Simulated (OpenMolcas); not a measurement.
# Tb²⁺ among point charges: CASSCF levels and susceptibility

How does a field of 12 point charges split the states of Tb²⁺, and what χT follows?

Program: OpenMolcas 26.06. Level of theory: state-averaged CASSCF, spin-orbit coupling by RASSI with atomic mean-field integrals. These are calculated values, not measurements, unless marked.

## (1) What is computed

```
Species                           : Tb²⁺ (terbium, Z = 65, 63 electrons)
Basis                             : ANO-RCC-VDZP [7s6p4d2f1g], 68 functions
Scalar Hamiltonian                : DKH2, point nucleus
Inactive shells                   : 1s 2s 2p 3s 3p 3d 4s 4p 4d 5s 5p
Active space                      : 9 electrons in 7 orbitals (4f)
Some configurations of this space : 4f9
Orbitals                          : optimised for the highest spin of each parity, averaged over all roots
```

Outer shells as boxes (Hund's rule):

4f9
```
4f [↑↓][↑↓][↑ ][↑ ][↑ ][↑ ][↑ ]
```

The ion sits among 12 point charges of -2 e arranged as a cuboctahedron (Oh), 2.38 Å from the ion.

Each step is its own input file, run in one work folder so that later steps find the files of earlier ones. Labels, J, g values, rates, χT and fits are worked out afterwards by a script from the matrices that RASSI stores. The input lists half of the charges; inversion (Group=XYZ) makes the rest.

## (2) One- and two-electron integrals

The input, a.inp:

```
&GATEWAY
Coord
1

Tb 0.0 0.0 0.0
Basis=ANO-RCC-VDZP
Group=XYZ
NoMove
AngMom=0.0 0.0 0.0
AMFI
XField
6 Angstrom 0
1.682914 1.682914 0.000000 -2.000000
1.682914 -1.682914 0.000000 -2.000000
0.000000 1.682914 1.682914 -2.000000
0.000000 1.682914 -1.682914 -2.000000
1.682914 0.000000 1.682914 -2.000000
1.682914 0.000000 -1.682914 -2.000000
&SEWARD
```

On the command line:

```bash
OMP_NUM_THREADS=1 MOLCAS_MEM=2252 MOLCAS_PROJECT=a pymolcas a.inp > a.log
```

Output:

```text
Basis set label: TB.ANO-RCC...7S6P4D2F1G.

      Electronic valence basis set:
      ------------------
      Associated Effective Charge  65.000000 au
      Associated Actual Charge     65.000000 au
      Nuclear Model: Point charge

      Shell  nPrim  nBasis  Cartesian Spherical Contaminant
         s      25       7        X
         p      22       6        X
         d      15       4                 X
         f      11       2                 X
         g       4       1                 X
                  Relativistic Douglas-Kroll-Hess integrals:
                    - DKH order of Hamiltonian: 2
                    - DKH order of Properties : 0
                  Atomic mean-field integrals
```

## (3) CASSCF: sextets of odd parity, 21 roots

The input, a.inp:

```
&RASSCF
FileOrb=start.orb
Symmetry=2
Spin=6
nActEl=9 0 0
Inactive=15 12
Ras2=0 7
CIRoot=21 21 1
SDav=21
CIMx=300
Iter=120 100
PrWF=0.3
OrbListing=Nothing
MaxOrb=0
>>> COPY $Project.JobIph JOB001
```

start.orb holds the contracted functions of the basis, ordered by shell, or the orbitals of the step before.

Output (excerpt; [...] marks lines left out):

```text
[...]
      Number of active orbitals                  7
[...]
      Spin quantum number                      2.5
[...]
      Active orbitals                            0   7
[...]
      Number of CSFs                            21
      Number of root(s) required                21
[...]
      Convergence after 12 iterations
[...]
      Natural orbitals and occupation numbers for root  1
      sym 2:   1.212882   1.061232   1.725886   1.000000   1.725886   1.061232   1.212882
      Natural orbitals and occupation numbers for root  2
      sym 2:   1.061180   1.061180   1.000000   1.725793   1.213027   1.213027   1.725793
      Natural orbitals and occupation numbers for root  3
      sym 2:   1.725793   1.725793   1.213027   1.061180   1.061180   1.213027   1.000000
::    RASSCF root number  1 Total energy: -11708.71064075
::    RASSCF root number  2 Total energy: -11708.71064074
::    RASSCF root number  3 Total energy: -11708.71064074
[...]
::    RASSCF root number 18 Total energy: -11708.67665768
::    RASSCF root number 19 Total energy: -11708.56365216
::    RASSCF root number 20 Total energy: -11708.56365215
::    RASSCF root number 21 Total energy: -11708.56365215
```

## (4) CASSCF: quartets of odd parity, 162 roots

The input, a.inp:

```
&RASSCF
FileOrb=start.orb
Symmetry=2
Spin=4
nActEl=9 0 0
Inactive=15 12
Ras2=0 7
CIRoot=162 162 1
SDav=224
CIMx=300
Iter=120 100
PrWF=0.3
OrbListing=Nothing
MaxOrb=0
CIOnly
>>> COPY $Project.JobIph JOB002
```

On the command line:

```bash
OMP_NUM_THREADS=1 MOLCAS_MEM=2252 MOLCAS_PROJECT=a pymolcas a.inp > a.log
```

Output (excerpt; [...] marks lines left out):

```text
[...]
      Number of active orbitals                  7
[...]
      Spin quantum number                      1.5
[...]
      Active orbitals                            0   7
[...]
      Number of CSFs                           224
      Number of root(s) required               162
[...]
      Natural orbitals and occupation numbers for root  1
      sym 2:   1.512693   1.140601   1.107107   1.512692   1.107107   1.107107   1.512693
      Natural orbitals and occupation numbers for root  2
      sym 2:   1.545443   1.385967   1.028498   1.532622   0.946448   1.028494   1.532528
      Natural orbitals and occupation numbers for root  3
      sym 2:   1.532514   1.532619   1.028500   1.385964   0.946447   1.028494   1.545463
::    RASSCF root number  1 Total energy: -11708.60755522
::    RASSCF root number  2 Total energy: -11708.60749275
::    RASSCF root number  3 Total energy: -11708.60749275
[...]
::    RASSCF root number 27 Total energy: -11708.60471296
::    RASSCF root number 28 Total energy: -11708.60471296
::    RASSCF root number 29 Total energy: -11708.60471296
::    RASSCF root number 30 Total energy: -11708.60407701
```

CIOnly: the orbitals of an earlier block are kept, and only the CI is solved.

## (5) CASSCF: doublets of odd parity, 162 roots

The input, a.inp:

```
&RASSCF
FileOrb=start.orb
Symmetry=2
Spin=2
nActEl=9 0 0
Inactive=15 12
Ras2=0 7
CIRoot=162 162 1
SDav=490
CIMx=300
Iter=120 100
PrWF=0.3
OrbListing=Nothing
MaxOrb=0
CIOnly
>>> COPY $Project.JobIph JOB003
```

On the command line:

```bash
OMP_NUM_THREADS=1 MOLCAS_MEM=2252 MOLCAS_PROJECT=a pymolcas a.inp > a.log
```

Output (excerpt; [...] marks lines left out):

```text
[...]
      Number of active orbitals                  7
[...]
      Spin quantum number                      0.5
[...]
      Active orbitals                            0   7
[...]
      Number of CSFs                           490
      Number of root(s) required               162
[...]
      Natural orbitals and occupation numbers for root  1
      sym 2:   1.463040   1.451233   1.071955   1.524689   0.999512   1.067424   1.422146
      Natural orbitals and occupation numbers for root  2
      sym 2:   1.422144   1.524686   0.999515   1.451241   1.071953   1.067425   1.463037
      Natural orbitals and occupation numbers for root  3
      sym 2:   1.458496   1.517426   1.067424   1.425053   1.067413   1.005670   1.458518
::    RASSCF root number  1 Total energy: -11708.55562720
::    RASSCF root number  2 Total energy: -11708.55562720
::    RASSCF root number  3 Total energy: -11708.55562720
[...]
::    RASSCF root number 27 Total energy: -11708.54667275
::    RASSCF root number 28 Total energy: -11708.54667275
::    RASSCF root number 29 Total energy: -11708.54667275
::    RASSCF root number 30 Total energy: -11708.54663487
```

CIOnly: the orbitals of an earlier block are kept, and only the CI is solved.

## (6) RASSI: spin-orbit coupling between the states

The input, a.inp:

```
&RASSI
NrOfJobIphs=3 21 108 41
1 2 3 4 5 6 7 8 9 10 11 12 13 14 15 16 17 18 19 20 21
1 2 3 4 5 6 7 8 9 10 11 12 13 14 15 16 17 18 19 20 21 22 23 24 25 26 27
28 29 30 31 32 33 34 35 36 37 38 39 40 41 42 43 44 45 46 47 48 49 50 51
52 53 54 55 56 57 58 59 60 61 62 63 64 65 66 67 68 69 70 71 72 73 74 75
76 77 78 79 80 81 82 83 84 85 86 87 88 89 90 91 92 93 94 95 96 97 98 99
100 101 102 103 104 105 106 107 108
1 2 3 4 5 6 7 8 9 10 11 12 13 14 15 16 17 18 19 20 21 22 23 24 25 26 27
28 29 30 31 32 33 34 35 36 37 38 39 40 41
IphNames
JOB001
JOB002
JOB003
EJob
SpinOrbit
DIPRint=1.0
SOCoupling=1000.0
Subsets=2
Property=9
'ANGMOM' 1 'ANGMOM' 2 'ANGMOM' 3 'MLTPL  1' 1 'MLTPL  1' 2 'MLTPL  1' 3
'AMFI' 1 'AMFI' 2 'AMFI' 3
SOProperty=3
'ANGMOM' 1 'ANGMOM' 2 'ANGMOM' 3
```

Output (excerpt; [...] marks lines left out):

```text
SPIN-FREE ENERGIES:
  (Shifted by EMIN (a.u.) =     -11708.7106407484)
 SF State       Relative EMIN(au)   Rel lowest level(eV)    D:o, cm**(-1)      L_eff
     1             0.0000000000        0.0000000000              0.0000         5.0
     2             0.0000000045        0.0000001224              0.0010         5.0
     3             0.0000000045        0.0000001224              0.0010         5.0
     4             0.0010655842        0.0289960221            233.8687         5.0
     5             0.0010655842        0.0289960221            233.8687         5.0
     6             0.0010655880        0.0289961253            233.8695         5.0
     7             0.0011218486        0.0305270543            246.2173         5.0
     8             0.0011218532        0.0305271815            246.2183         5.0
     9             0.0038587718        0.1050025297            846.9025         5.0
    10             0.0038587723        0.1050025442            846.9026         5.0
[...]
Eigenvalues of complex Hamiltonian:
   -----------------------------------
  (Shifted by EMIN (a.u.) =     -11708.7106407484)
 SO State       Relative EMIN(au)   Rel lowest level(eV)    D:o, cm**(-1)     J-value
     1            -0.0229991250        0.0000000000              0.0000         5.7
     2            -0.0229991250        0.0000000000              0.0000         5.7
     3            -0.0229991238        0.0000000315              0.0003         6.3
     4            -0.0229991238        0.0000000315              0.0003         6.3
     5            -0.0226671941        0.0090322998             72.8504         5.7
     6            -0.0226671941        0.0090322998             72.8504         5.7
     7            -0.0226671921        0.0090323533             72.8508         6.4
     8            -0.0226671921        0.0090323533             72.8508         6.4
     9            -0.0214992217        0.0408144481            329.1907         6.0
    10            -0.0214992217        0.0408144481            329.1907         6.0
    11            -0.0211044735        0.0515560946            415.8279         5.0
[...]
```

Time for these steps: 55 s (1 thread of AMD EPYC 9R45 (Zen 5), shared host).

Spin-free states, with their symmetry labels:

```tsv
state	degeneracy	E (cm-1)	free-ion L (%)
6T1	3	0	H (99)
6T2	3	234	H (100)
6E	2	246	H (100)
6T1	3	847	H (100)
6A2	1	6957	F (100)
6T2	3	7047	F (100)
6T1	3	7458	F (99)
4A2	1	22625	F (89)
4T2	3	22638	I (65)
4T1	3	22685	I (81)
4A1	1	22753	I (99)
4A2	1	22881	I (66)
4T2	3	23033	I (80)
4T1	3	23059	M (90)
4E	2	23071	I (92)
4E	2	23148	M (97)
4T2	3	23170	I (42)
4T2	3	23203	F (51)
4A2	1	23223	M (68)
4T1	3	23248	M (96)
4A1	1	23388	M (98)
4T1	3	23429	F (88)
4T1	3	23697	M (93)
4T2	3	23745	M (92)
```

With spin-orbit coupling:

```
E (cm-1)  Degeneracy  Label  2S+1     J  abs mJ (%)               g
     0.0           4     Γ8     6  7.48   11/2 (39)                
    72.9           4     Γ8     6  7.48    7/2 (38)                
   329.2           2     Γ7     6  7.47   13/2 (40)  7.41 7.41 7.41
   415.8           4     Γ8     6  7.48    3/2 (32)                
   470.6           2     Γ6     6  7.48    1/2 (51)  6.60 6.60 6.60
    2975           2     Γ7     6  6.47   11/2 (44)  5.34 5.34 5.34
    3036           4     Γ8     6  6.48   11/2 (26)                
    3041           2     Γ6     6  6.49    9/2 (68)  6.45 6.45 6.45
    3175           4     Γ8     6  6.48    1/2 (33)                
    3262           2     Γ7     6  6.49    5/2 (39)  6.28 6.28 6.28
    5092           4     Γ8     6  5.47    9/2 (28)                
    5244           2     Γ6     6  5.49    7/2 (72)  4.45 4.45 4.45
    5260           4     Γ8     6  5.49    5/2 (32)                
    5331           2     Γ7     6  5.49    3/2 (46)  4.36 4.36 4.36
    6674           2     Γ6     6  4.49    1/2 (58)  3.55 3.55 3.55
    6823           4     Γ8     6  4.49    7/2 (43)                
    6943           4     Γ8     6  4.49    5/2 (37)                
    7954           2     Γ6     6  3.54    1/2 (58)  1.66 1.66 1.66
    8095           2     Γ7     6  3.48    5/2 (73)  2.97 2.97 2.97
    8215           4     Γ8     6  3.52    3/2 (35)                
    8948           2     Γ6     6  5.45    7/2 (72)  5.23 5.23 5.23
    8959           4     Γ8     6  5.43    9/2 (40)                
    8988           2     Γ7     6  2.73    3/2 (80)  1.11 1.11 1.11
    9133           2     Γ7     6  5.39    3/2 (47)  5.12 5.12 5.12
```

The table of states holds 24 of 69 computed; the rest, higher up, is left out. Principal g values are given for doublets only; a zero marks a field direction without first-order Zeeman splitting.

Powder χT (cm³ K/mol): 9.55 at 2 K, 9.79 at 5 K, 10.18 at 10 K, 10.94 at 20 K, 12.33 at 50 K, 13.05 at 100 K, 13.37 at 150 K, 13.56 at 200 K, 13.69 at 250 K, 13.78 at 300 K.

Stevens parameters of the J = 15/2 multiplet, 471 cm⁻¹ wide (cm⁻¹): B40 = 1.286e-02, B44 = 6.444e-02, B60 = -2.912e-05, B64 = 6.150e-04.

Orbitals of the lowest block (energies include the constant potential of the surroundings):

```tsv
shell	space	energy (hartree)	mean occupation	⟨r²⟩ (bohr²)
1s	inactive	-1912.9085	2.000	0.000598
2s	inactive	-317.6955	2.000	0.00980
2p	inactive	-282.2612	6.000	0.00792
3s	inactive	-68.5880	2.000	0.0650
3p	inactive	-57.3658	6.000	0.0652
3d	inactive	-42.4039	10.000	0.0549
4s	inactive	-10.5717	2.000	0.332
4p	inactive	-6.7680	6.000	0.374
4d	inactive	-1.3639	10.000	0.456
4f	RAS2		9.000	0.964
5s	inactive	2.7121	2.000	2.08
5p	inactive	3.7060	6.000	2.85
```

## (7) Results

| quantity | value |
| --- | --- |
| method | CASSCF |
| spin-free ground state | 6T1, 3-fold in its orbital part |
| first state of the same spin within the active space | 6T2 at 234 cm⁻¹ |
| lowest level | 4-fold Γ8 |
| next level | 72.9 cm⁻¹ |
| χT at 300 K | 13.78 cm³ K/mol |
| effective moment at 300 K | 10.50 μB |

The spin-free ground state (6T1) comes to 99 % from free-ion H terms and keeps the highest spin of the shell. The quartets, doublets rest on orbitals optimised for another spin in at least one step, which raises them against the optimised states. Not all states of the active space went into the spin-orbit step. High states of lower spin are left out of the spin-orbit mixing, and CASSCF puts spin-flip levels too high. Point charges carry no covalency, so the field is a model and not that of real ligands.
